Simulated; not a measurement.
# TiOs(100) (Pm-3m bulk, slab 11 Å thick): simulated STM

The task: relax TiOs(100) (Pm-3m bulk, slab 11 Å thick) and compute the vacuum tail of its states by energy, as an STM tip samples it.

Method: DFT PBEsol, scalar-relativistic, plane waves, PAW.

## Step 1: The system as given

The structure is tetragonal, space group P4mm (No. 99). Conventional cell: a = 3.080 Å, b = 3.080 Å, c = 30.780 Å, α = 90.00°, β = 90.00°, γ = 90.00°. Ti (site symmetry 4mm) is surrounded by 4 Os at 2.67 Å. Os (site symmetry 4mm) is surrounded by 8 Ti at 2.67 Å. Around Ti (site symmetry 4mm) lie 8 Os at 2.67 Å. Around Os (site symmetry 4mm) lie 4 Ti at 2.67 Å.

Structure file:

```
CELL_PARAMETERS angstrom
3.08000 0.00000 0.00000
0.00000 3.08000 0.00000
0.00000 0.00000 30.78000
ATOMIC_POSITIONS crystal
Ti 0.50000 0.50000 0.32489
Os 0.00000 0.00000 0.37492
Ti 0.50000 0.50000 0.42495
Os 0.00000 0.00000 0.47498
Ti 0.50000 0.50000 0.52502
Os 0.00000 0.00000 0.57505
Ti 0.50000 0.50000 0.62508
Os 0.00000 0.00000 0.67511
```

Slab cut from the bulk at the bulk's listed lattice constants, lower half held.

## Step 2: Relaxing the atoms

input.yaml

```yaml
crystal:
  lattice:
    - [3.08, 0.0, 0.0]
    - [0.0, 3.08, 0.0]
    - [0.0, 0.0, 30.7800002704]
  atoms:
    - { symbol: Ti, position: [0.5, 0.5, 0.3248862869] }
    - { symbol: Os, position: [0.0, 0.0, 0.3749187831] }
    - { symbol: Ti, position: [0.5, 0.5, 0.4249512698] }
    - { symbol: Os, position: [0.0, 0.0, 0.4749837566] }
    - { symbol: Ti, position: [0.5, 0.5, 0.5250162434] }
    - { symbol: Os, position: [0.0, 0.0, 0.5750487302] }
    - { symbol: Ti, position: [0.5, 0.5, 0.6250812169] }
    - { symbol: Os, position: [0.0, 0.0, 0.6751137131] }
basis:
  ecutwfc: 420
  fft_grid_basis: typed
kpoints:
  mp_grid: { grid: [8, 8, 1] }
hamiltonian:
  xc: pbesol
scf:
  occupations: { method: gaussian, width: 0.1 }
output:
  forces: true
  eigenvalues: true
efield:
  axis: 3
  dipole_correction: true
  ramp_width: 0.04
relax:
  adjacent_minimum: "off"
  f_tol: 0.04
  max_steps: 40
  constraints: [{ sites: [0, 1, 2, 3] }]
```

Command:

```sh
> dft run input.yaml --threads 1 --pin off --max-ram 2211MiB --backend cpu --events-out ev --progress --plain --runs-dir out
```

The program printed, cut to the lines that bear on the results:

```text
Warning: RAYON_NUM_THREADS=1 ignored (pool sized by the plan → 1); use --threads N
[...]
Pseudopotentials: kind: paw
Pseudopotential: Ti, paw, valence charge 12, recommended cutoff 420 eV (normal), Ti.paw
Pseudopotential: Os, paw, valence charge 16, recommended cutoff 420 eV (normal), Os.paw
Functional definition: PBEsol
[...]
Crystal: 8 atoms, lattice volume = 291.991 Å³
Basis set: ecut = 420 eV, 5727 PW (Γ), exchange–correlation on 48×48×432 points (8 copies of the dense FFT grid, shifted against one another)
Bands: 68, of which v1, the nominal top of the filled ones, is band 56 counted from 1 (55 counted from 0)
Symmetry: 8 space group operations
Space group: P4mm (ITA 99), of the structure as read, at distance tolerance 6.6e-5 Å
k-points: 15 of 64
[...]
SCF iter   1: F=—  HF=-54900.630715 eV  |F-HF|=—  |Δ(HF+E_count)|=         —  Δρ=6.94e-3  dr2=3.06e0  ethr=1.77e-3  p=-0.062 e·Å  D=-3.83e-2 V/Å  ΔV_dip=1.18 eV  dr2_dipole=2.13e0  V_vac-E_F(+/−)=4.83/3.66 eV  ⟨swp⟩=8.6  Hψ=4604  notcnv=0
[...]
relax step   1: F+E_penalty+E_count = -54900.60094742 eV  Δ(F+E_penalty+E_count) = +0.000e0 eV  max|allowed force component| = 2.211e0 eV/Å  Δτ_max = 0.0000 Å  (9 SCF iters, dr2 threshold 4.00e-5 eV, accepted)
[...]
relax step   5: F+E_penalty+E_count = -54900.95266334 eV  Δ(F+E_penalty+E_count) = -4.244e-3 eV  max|allowed force component| = 3.328e-2 eV/Å  Δτ_max = 0.0301 Å  (7 SCF iters, dr2 threshold 1.75e-5 eV, accepted)
[...]
SCF converged after 4 iterations
Free energy (F): -54900.952674 eV
[...]
E sigma→0 (E₀):  -54900.932707 eV
Entropy (-TS):   -0.039933 eV (-4.992 meV/atom)
Fermi energy:    5.527062 eV
Dipole field:    D = -0.016570 V/Å  (p = -0.026738 e·Å, saw-weighted, corrected)
Work function:   Φ+ = 4.5091 eV   Φ− = 3.9991 eV
Levels:          The Fermi level and band energies are counted from a zero that moves with the ramp; work functions are not
[...]
--- Forces (eV/Å), atoms counted from 1 ---
  atom   1  Ti    -0.00000000     0.00000000     1.21920343
  atom   2  Os     0.00000000     0.00000000    -1.33544841
  atom   3  Ti    -0.00000000     0.00000000     0.65360537
  atom   4  Os    -0.00000000     0.00000000    -0.51966056
  atom   5  Ti    -0.00000000     0.00000000    -0.03306564
  atom   6  Os     0.00000000     0.00000000     0.00272888
  atom   7  Ti     0.00000000     0.00000000     0.00232735
  atom   8  Os    -0.00000000     0.00000000     0.01019737
[...]
--- Band table (eV; the first three rows and the last of 15) ---
[...]
--- Relaxed structure (6 steps of the walk, 6 accepted, 0 SCFs on fresh bases) ---
  F+E_penalty+E_count = -54900.95267376 eV   max|allowed force component| = 3.307e-2 eV/Å
  atoms:
    - { symbol: Ti, position: [0.5, 0.5, 0.3248862869] }
    - { symbol: Os, position: [0.0, 0.0, 0.3749187831] }
    - { symbol: Ti, position: [0.5, 0.5, 0.4249512697999999] }
    - { symbol: Os, position: [0.0, 0.0, 0.4749837565999999] }
    - { symbol: Ti, position: [0.5, 0.5, 0.525676409129594] }
    - { symbol: Os, position: [2.735695943731869e-34, 0.0, 0.5724229547987522] }
    - { symbol: Ti, position: [0.5, 0.5, 0.6258072549557413] }
    - { symbol: Os, position: [6.253019299958558e-34, 0.0, 0.666711722654401] }
```

Run time: 3.4 min. Hardware: 1 thread of Arm Neoverse V1, shared host; peak memory 0.6 GiB.

The steps of the relaxation:

| step | energy from step 1 (eV/cell) | largest force component (eV/Å) |
| --- | --- | --- |
| 1 | 0.0000 | 2.2112 |
| 2 | -0.3099 | 0.7687 |
| 3 | -0.3192 | 0.4140 |
| 4 | -0.3475 | 0.2457 |
| 5 | -0.3517 | 0.0333 |
| 6 | -0.3517 | 0.0331 |

Step 1 is the start.

A dipole layer in the vacuum cancels the field that periodic copies would set up if the slab's two faces differ.

Atoms 1, 2, 3, 4 (counted from 1; the input counts from 0) are held at their places.

Read from this run: work function 4.51 eV (top face), 4.00 eV (bottom face); dipole along +c -0.027 e·Å per cell.

## Step 3: Densities by energy window

The windows are in eV from the zero of bias; a denser mesh resolves them.

input.yaml

```yaml
crystal:
  lattice:
    - [3.08, 0.0, 0.0]
    - [0.0, 3.08, 0.0]
    - [0.0, 0.0, 30.7800002704]
  atoms:
    - { symbol: Ti, position: [0.5, 0.5, 0.3248862869] }
    - { symbol: Os, position: [0.0, 0.0, 0.3749187831] }
    - { symbol: Ti, position: [0.5, 0.5, 0.4249512698] }
    - { symbol: Os, position: [0.0, 0.0, 0.4749837566] }
    - { symbol: Ti, position: [0.5, 0.5, 0.5256764091] }
    - { symbol: Os, position: [0.0, 0.0, 0.5724229548] }
    - { symbol: Ti, position: [0.5, 0.5, 0.625807255] }
    - { symbol: Os, position: [0.0, 0.0, 0.6667117227] }
basis:
  ecutwfc: 420
  fft_grid_basis: typed
kpoints:
  mp_grid: { grid: [16, 16, 1] }
hamiltonian:
  xc: pbesol
scf:
  occupations: { method: gaussian, width: 0.1 }
output:
  forces: true
  eigenvalues: true
  band_densities:
    - { e_range: [-2.0, -1.0] }
    - { e_range: [-1.0, -0.5] }
    - { e_range: [-0.5, -0.25] }
    - { e_range: [-0.25, 0.0] }
    - { e_range: [0.0, 0.25] }
    - { e_range: [0.25, 0.5] }
    - { e_range: [0.5, 1.0] }
    - { e_range: [1.0, 1.5] }
  band_residual_tolerance: 1.0e-05
  write_potential: true
  elf: true
  write_density: true
  volumetric_format: npy
efield:
  axis: 3
  dipole_correction: true
  ramp_width: 0.04
checkpoint:
  read: start.run
  write: ck
  compress: false
  write_wavefunctions: false
  write_every: 100000
```

Command:

```sh
> dft run input.yaml --threads 1 --pin off --max-ram 2211MiB --backend cpu --events-out ev --progress --plain --runs-dir out
```

The program printed:

```text
Warning: RAYON_NUM_THREADS=1 ignored (pool sized by the plan → 1); use --threads N
Engine: dft, aarch64-unknown-linux-gnu
[... 4 set-up lines as earlier in the session ...]
  exchange = pbesol_x
  correlation = pbesol_c
Crystal: 8 atoms, lattice volume = 291.991 Å³
Basis set: ecut = 420 eV, 5727 PW (Γ), exchange–correlation on 48×48×432 points (8 copies of the dense FFT grid, shifted against one another)
Bands: 68, of which v1, the nominal top of the filled ones, is band 56 counted from 1 (55 counted from 0)
[... 2 set-up lines as earlier in the session ...]
k-points: 45 of 256
Non-local potential: Ti, projectors of the file, l = 0: 3, l = 1: 2, l = 2: 3, l = 3: 1
Non-local potential: Os, projectors of the file, l = 0: 3, l = 1: 2, l = 2: 2, l = 3: 1
PAW form: soft (Blöchl's): semilocal exchange-correlation on the pseudo side does not see the compensation charge
PAW frozen core: Ti, regenerated for the run's functional, and the local potential with it (the file was generated under x = pbe(κ = 0.804, μ = 0.2195149727645171), c = pbe(β = 0.06672455060314922))
PAW frozen core: Os, regenerated for the run's functional, and the local potential with it (the file was generated under x = pbe(κ = 0.804, μ = 0.2195149727645171), c = pbe(β = 0.06672455060314922))
PAW one-centre angular grid: Ti, 590 points (default); XC on 64 Gauss nodes
PAW one-centre angular grid: Os, 590 points (default); XC on 64 Gauss nodes
Initial density: read from a saved state, or passed on in memory by an earlier SCF of this step, an earlier step, the calling program or the single point that the run made first
Initial wavefunctions: pseudopotential atomic-orbital guess
Functional: x = pbesol(κ = 0.804, μ = 0.12345679012345678), c = pbesol(β = 0.046)
iter 1 solved again at ethr=3.50e-4 eV; its pass at ethr=3.10e-3 eV (dr2=3.92e-1 eV) is discarded
SCF iter   1: F=—  HF=-54901.001078 eV  |F-HF|=—  |Δ(HF+E_count)|=         —  Δρ=1.82e-3  dr2=3.92e-1  ethr=3.50e-4  p=-0.027 e·Å  D=-1.66e-2 V/Å  ΔV_dip=0.51 eV  dr2_dipole=2.32e-1  V_vac-E_F(+/−)=4.50/3.99 eV  ⟨swp⟩=2.0  Hψ=16858  notcnv=0
efield: sawtooth ramp at fractional position 0.9800 (handed on by an earlier solve), width 0.0400; the density the first Hamiltonian is built on has a dipole p = -0.027 e·Å; the dipole correction subtracts the counter field D = -1.66e-2 V/Å, which shifts the + side's vacuum level by +0.51 eV against the − side's; the planar-averaged density in the ramp window peaks in size at 5.0e-6 e/Å³
preconditioner: auto → LDOS  [metal: Δε(μ)=0.038 eV  Ē_g=4.217 eV  σ=0.100 eV  W_gap=0.21  n_scr=66 (ndim 8)  ℏωp=15.1 eV  f_vac=0.543  D(μ)=4.76/eV (n_scr^D=16)  β→1.0]
SCF iter   2: F=—  HF=-54900.996921 eV  |F-HF|=—  |Δ(HF+E_count)|=   4.16e-3  Δρ=1.47e-3  dr2=2.90e-2  ethr=3.50e-4  p=-0.017 e·Å  D=-1.04e-2 V/Å  ΔV_dip=0.32 eV  dr2_dipole=2.61e-3  V_vac-E_F(+/−)=4.34/4.02 eV  ⟨swp⟩=1.8  Hψ=3409  notcnv=0
SCF iter   3: F=—  HF=-54900.995290 eV  |F-HF|=—  |Δ(HF+E_count)|=   1.63e-3  Δρ=1.22e-3  dr2=1.25e-2  ethr=2.59e-5  p=-0.019 e·Å  D=-1.15e-2 V/Å  ΔV_dip=0.35 eV  dr2_dipole=4.48e-4  V_vac-E_F(+/−)=4.37/4.02 eV  ⟨swp⟩=2.2  Hψ=4277  notcnv=0
SCF iter   4: F=—  HF=-54900.994424 eV  |F-HF|=—  |Δ(HF+E_count)|=   8.65e-4  Δρ=3.46e-4  dr2=1.14e-3  ethr=1.11e-5  p=-0.019 e·Å  D=-1.21e-2 V/Å  ΔV_dip=0.37 eV  dr2_dipole=1.42e-4  V_vac-E_F(+/−)=4.39/4.02 eV  ⟨swp⟩=2.7  Hψ=4216  notcnv=0
SCF iter   5: F=—  HF=-54900.994325 eV  |F-HF|=—  |Δ(HF+E_count)|=   9.91e-5  Δρ=8.60e-5  dr2=6.92e-5  ethr=1.01e-6  p=-0.019 e·Å  D=-1.18e-2 V/Å  ΔV_dip=0.36 eV  dr2_dipole=9.72e-6  V_vac-E_F(+/−)=4.38/4.02 eV  ⟨swp⟩=2.8  Hψ=4738  notcnv=0  defer=1
SCF iter   6: F=—  HF=-54900.994655 eV  |F-HF|=—  |Δ(HF+E_count)|=   3.30e-4  Δρ=3.89e-5  dr2=1.03e-5  ethr=6.18e-8  p=-0.019 e·Å  D=-1.18e-2 V/Å  ΔV_dip=0.36 eV  dr2_dipole=5.03e-7  V_vac-E_F(+/−)=4.38/4.02 eV  ⟨swp⟩=2.1  Hψ=4336  notcnv=0  defer=1
SCF iter   7: F=—  HF=-54900.994660 eV  |F-HF|=—  |Δ(HF+E_count)|=   5.19e-6  Δρ=1.93e-5  dr2=1.97e-6  ethr=9.19e-9  p=-0.019 e·Å  D=-1.17e-2 V/Å  ΔV_dip=0.36 eV  dr2_dipole=2.52e-7  V_vac-E_F(+/−)=4.38/4.02 eV  ⟨swp⟩=2.0  Hψ=3800  notcnv=0  defer=1
SCF iter   8: F=—  HF=-54900.994662 eV  |F-HF|=—  |Δ(HF+E_count)|=   1.58e-6  Δρ=1.01e-5  dr2=5.21e-7  ethr=1.76e-9  p=-0.019 e·Å  D=-1.17e-2 V/Å  ΔV_dip=0.36 eV  dr2_dipole=2.64e-9  V_vac-E_F(+/−)=4.38/4.02 eV  ⟨swp⟩=2.1  Hψ=3905  notcnv=0  defer=1
SCF iter   9: F=—  HF=-54900.994662 eV  |F-HF|=—  |Δ(HF+E_count)|=   4.23e-7  Δρ=4.37e-6  dr2=1.14e-7  ethr=4.66e-10  p=-0.019 e·Å  D=-1.17e-2 V/Å  ΔV_dip=0.36 eV  dr2_dipole=2.33e-9  V_vac-E_F(+/−)=4.38/4.02 eV  ⟨swp⟩=2.0  Hψ=3857  notcnv=0  defer=1
SCF iter  10: F=-54900.994663 eV  HF=-54900.994662 eV  |F-HF|=8.77e-8  |Δ(HF+E_count)|=   1.22e-7  Δρ=2.10e-6  dr2=3.13e-8  ethr=8.93e-11  p=-0.019 e·Å  D=-1.17e-2 V/Å  ΔV_dip=0.36 eV  dr2_dipole=3.99e-9  V_vac-E_F(+/−)=4.38/4.02 eV  ⟨swp⟩=19.6  Hψ=24728  notcnv=0
SCF 1 converged in 10 iterations: F = -54900.994663 eV  dr2 = 3.13e-8
NSCF: frozen V_eff on 36 k-points
efield: sawtooth ramp at fractional position 0.9800 (kept from the solve that this one continues, or follows in the run), width 0.0400; the density the first Hamiltonian is built on has a dipole p = -0.019 e·Å; the dipole correction subtracts the counter field D = -1.17e-2 V/Å, which shifts the + side's vacuum level by +0.36 eV against the − side's; the planar-averaged density in the ramp window peaks in size at 5.0e-6 e/Å³
WARN: The output density's exchange-correlation potential varies sharply where the density is thin. Do not read a vacuum level from v_tot or v_xc, or from such a field of the output density. On a cell that repeats whose density bears no net charge and no dipole along the vacuum's axis use v_es (v_loc + v_h of the components); under efield.dipole_correction with no amplitude use v_es + v_field, which holds any external_charges[].barrier, or the levels of the report's work_function block, which leave it out; under a non-zero efield.amplitude the vacuum is tilted and has no level; on a cell that repeats and bears such a dipole with no correction it is tilted too, and efield.dipole_correction with no amplitude gives each side of its ramp a level where efield: is served; in a cell that repeats whose density bears a net charge (total_charge, or a fill off its count) it is curved and has none; of a slab under crystal.periodic whose density bears no net charge use v_es, which has a level on each side, short of where the two are joined; of another it falls or rises all the way out and has none; of a slab beside external_charges read slab_vacuum_level instead, which it has where they leave it neutral. The grid or the basis barely resolves most such structure, and the values can differ between equally converged runs; as a rule a tighter scf.convergence.dr2_threshold does not remove it. Where the density itself ripples (under the LDA too) a higher basis.ecutwfc lessens it. The files hold the spikes' plane waves up to the density's cutoff. Files: v_tot_of_output_density and the like, and their columns of v_z.tsv (output.write_potential); v_xc_of_output_density and the like, and their columns of v_comp_z.tsv (output.write_potential_components). Measured: with its Gaussian average of σ = 0.25 Å subtracted twice, the exchange-correlation potential is over 0.1 eV at 8 of the grid points where the equally averaged density (valence and model cores) is under 1e-3 e/Å³, and 0.104 eV at the most among them, at an averaged density of 2.5e-9 e/Å³. The input density's (outcome.potential() and, of a run that writes arrays, v_tot and v_xc) is over 0.1 eV, so measured, at 594 points of its own thin density, 0.435 eV at the most. See output.write_potential in the manual, Limitations
SCF converged after 10 iterations
Free energy (F): -54900.994663 eV
Harris-Foulkes:  -54900.994662 eV  (|F-HF|=8.77e-8)
Internal energy: -54900.971372 eV  (E = F + TS)
E sigma→0 (E₀):  -54900.983017 eV
Entropy (-TS):   -0.023291 eV (-2.911 meV/atom)
Fermi energy:    5.569271 eV
Dipole field:    D = -0.011600 V/Å  (p = -0.018718 e·Å, saw-weighted, corrected)
Work function:   Φ+ = 4.3790 eV   Φ− = 4.0219 eV
Levels:          The Fermi level and band energies are counted from a zero that moves with the ramp; work functions are not
--- Per-component energies (eV) ---
  E_band       = -2513.935135
  E_kinetic    = 3343.991593
  E_local      = -232956.071603  (includes V_loc(G=0)·N_el)
  E_nonlocal   = 38.335290
  E_hartree    = 115104.858645
  E_xc         = -1448.011261
  E_vxc        = -1621.404824  (∫ρ·V_xc dr)
  E_paw        = -39608.462101  (= ΣΔE_a)
  E_vpaw       = -1528.637108  (= ΣTr[D̂ρ^β])
  E_aug_tail   = 0.000151  (compensation charges beyond the density's cutoff)
  E_efield     = 0.000109  (sawtooth field / dipole correction)
  E_vefield    = 0.086070  (∫n·V_field dr)
  E_ewald      = 100622.838537
  E_core_change = 1.549269  (= ΣΔE_core)
  E_smearing   = -0.023291  (= −TS)
  E_closure    = 0.000000  (closes the sum)
  Σ components = -54900.994663   (vs F -54900.994663, Δ=0.00e0)
--- Forces (eV/Å), atoms counted from 1 ---
  atom   1  Ti     0.00000000     0.00000000     1.25909076
  atom   2  Os    -0.00000000     0.00000000    -1.35707780
  atom   3  Ti    -0.00000000     0.00000000     0.66204573
  atom   4  Os    -0.00000000     0.00000000    -0.52839572
  atom   5  Ti    -0.00000000     0.00000000    -0.09726443
  atom   6  Os     0.00000000     0.00000000     0.14106529
  atom   7  Ti    -0.00000000     0.00000000    -0.11274007
  atom   8  Os     0.00000000     0.00000000     0.03331300
  max |Σ_I F_I| component: 3.68e-5 eV/Å
--- Band table (eV; the first three rows and the last of 45) ---
  k-point 0: bands = ["-80.4360", "-80.1081", "-79.9934", "-79.5078", "-51.5161", "-51.0143", "-50.7495", "-50.5157", "-39.8122", "-39.8122", "-39.8060", "-39.5678", "-39.4581", "-39.4581", "-39.4524", "-39.3500", "-39.3500", "-39.0406", "-38.8656", "-38.8656", "-27.9744", "-27.7222", "-27.7222", "-27.4266", "-27.2695", "-27.2695", "-27.1559", "-27.0199", "-27.0199", "-26.9009", "-26.8061", "-26.8061", "-2.5164", "-1.7698", "-0.6634", "0.4285", "0.5432", "0.6962", "0.8657", "1.2788", "1.4808", "1.9665", "2.1718", "2.3468", "4.0346", "4.0346", "4.2053", "4.2053", "4.4533", "4.4533", "4.4695", "4.7063", "4.9600", "5.1770", "5.2850", "5.2850", "5.4279", "5.4591", "5.7126", "6.0212", "6.5073", "6.5073", "6.9222", "7.1730", "7.1730", "7.6243", "7.7142", "7.7281"]
  k-point 1: bands = ["-80.4357", "-80.1079", "-79.9932", "-79.5076", "-51.5154", "-51.0135", "-50.7487", "-50.5150", "-39.8180", "-39.8116", "-39.8059", "-39.5678", "-39.4640", "-39.4575", "-39.4520", "-39.3558", "-39.3493", "-39.0405", "-38.8711", "-38.8649", "-27.9732", "-27.7303", "-27.7217", "-27.4250", "-27.2781", "-27.2691", "-27.1543", "-27.0285", "-27.0195", "-26.8995", "-26.8149", "-26.8061", "-2.4324", "-1.6932", "-0.6011", "0.4802", "0.5994", "0.7435", "0.9162", "1.3218", "1.5190", "1.9938", "2.1856", "2.3339", "3.9577", "3.9625", "4.1020", "4.1220", "4.3275", "4.3961", "4.4504", "4.7693", "5.0996", "5.1246", "5.1520", "5.2737", "5.4281", "5.4855", "5.6888", "6.1213", "6.5536", "6.7276", "6.9690", "7.1302", "7.1920", "7.5742", "7.7017", "7.7580"]
  k-point 2: bands = ["-80.4351", "-80.1073", "-79.9926", "-79.5070", "-51.5131", "-51.0111", "-50.7464", "-50.5128", "-39.8345", "-39.8099", "-39.8055", "-39.5678", "-39.4804", "-39.4558", "-39.4511", "-39.3723", "-39.3476", "-39.0401", "-38.8869", "-38.8629", "-27.9697", "-27.7532", "-27.7201", "-27.4206", "-27.3024", "-27.2677", "-27.1498", "-27.0530", "-27.0184", "-26.8955", "-26.8396", "-26.8060", "-2.1867", "-1.4721", "-0.4304", "0.6092", "0.7521", "0.8916", "1.0499", "1.4596", "1.5997", "2.0087", "2.1721", "2.4620", "3.7500", "3.8884", "3.8893", "3.9603", "4.1380", "4.2524", "4.3238", "4.7469", "4.9107", "4.9289", "5.1972", "5.3409", "5.3809", "5.5024", "6.0079", "6.3884", "6.6704", "6.9487", "7.0205", "7.1022", "7.3093", "7.3633", "7.6132", "7.7851"]
  k-point 44: bands = ["-80.4249", "-80.0971", "-79.9823", "-79.4965", "-51.4740", "-50.9684", "-50.7026", "-50.4674", "-39.9536", "-39.9536", "-39.7821", "-39.5997", "-39.5997", "-39.5455", "-39.4926", "-39.4926", "-39.4259", "-39.0184", "-39.0107", "-39.0107", "-27.9346", "-27.9056", "-27.9056", "-27.4634", "-27.4634", "-27.3866", "-27.2151", "-27.2151", "-27.1172", "-27.0005", "-27.0005", "-26.8665", "0.4793", "0.5876", "1.0914", "1.4568", "1.7809", "2.0542", "2.0542", "2.2424", "2.2424", "2.5662", "2.5662", "2.6759", "2.8743", "3.6097", "3.6097", "4.0043", "4.3287", "4.3287", "4.9055", "4.9055", "5.8290", "5.8290", "6.6724", "6.7349", "6.8420", "7.0556", "7.0791", "7.1794", "7.2800", "7.2871", "7.5434", "7.5434", "7.6144", "7.8399", "7.8399", "8.1125"]
--- Band densities, each state counted as filled ---
  window                                       electrons  max residual (eV)  cut levels
  e_range: [-2, -1]                            10.187500             3.4e-9           0
  e_range: [-1, -0.5]                           4.187500             3.5e-9           0
  e_range: [-0.5, -0.25]                        1.476562             3.4e-9           0
  e_range: [-0.25, 0]                           1.765625             4.7e-9           0
  e_range: [0, 0.25]                            0.617188             2.6e-6           0
  e_range: [0.25, 0.5]                          1.601562             3.4e-6           0
  e_range: [0.5, 1]                             2.359375             3.4e-6           0
  e_range: [1, 1.5]                             6.210938             2.7e-6           0
```

Wall time 4.1 min (1 thread of Arm Neoverse V1, shared host); peak memory 0.97 GiB.

This gives work function 4.38 eV (top face), 4.02 eV (bottom face); dipole along +c -0.019 e·Å per cell.

band_densities.tsv:

```
# window	n_electrons	max_residual_ev	n_cut_levels
# fermi_ev = 5.569271
# range_zeros_ev = 5.569271
# range_zeros_ev: from where a range's energies are measured, in spin up and in spin down where the run solves two channels
e_range_-2_-1	10.187500	3.435e-9	0
e_range_-1_-0.5	4.187500	3.506e-9	0
e_range_-0.5_-0.25	1.476562	3.413e-9	0
e_range_-0.25_0	1.765625	4.723e-9	0
e_range_0_0.25	0.617188	2.587e-6	0
e_range_0.25_0.5	1.601562	3.415e-6	0
e_range_0.5_1	2.359375	3.394e-6	0
e_range_1_1.5	6.210938	2.661e-6	0
```

(Continued in part 2 of 2.)
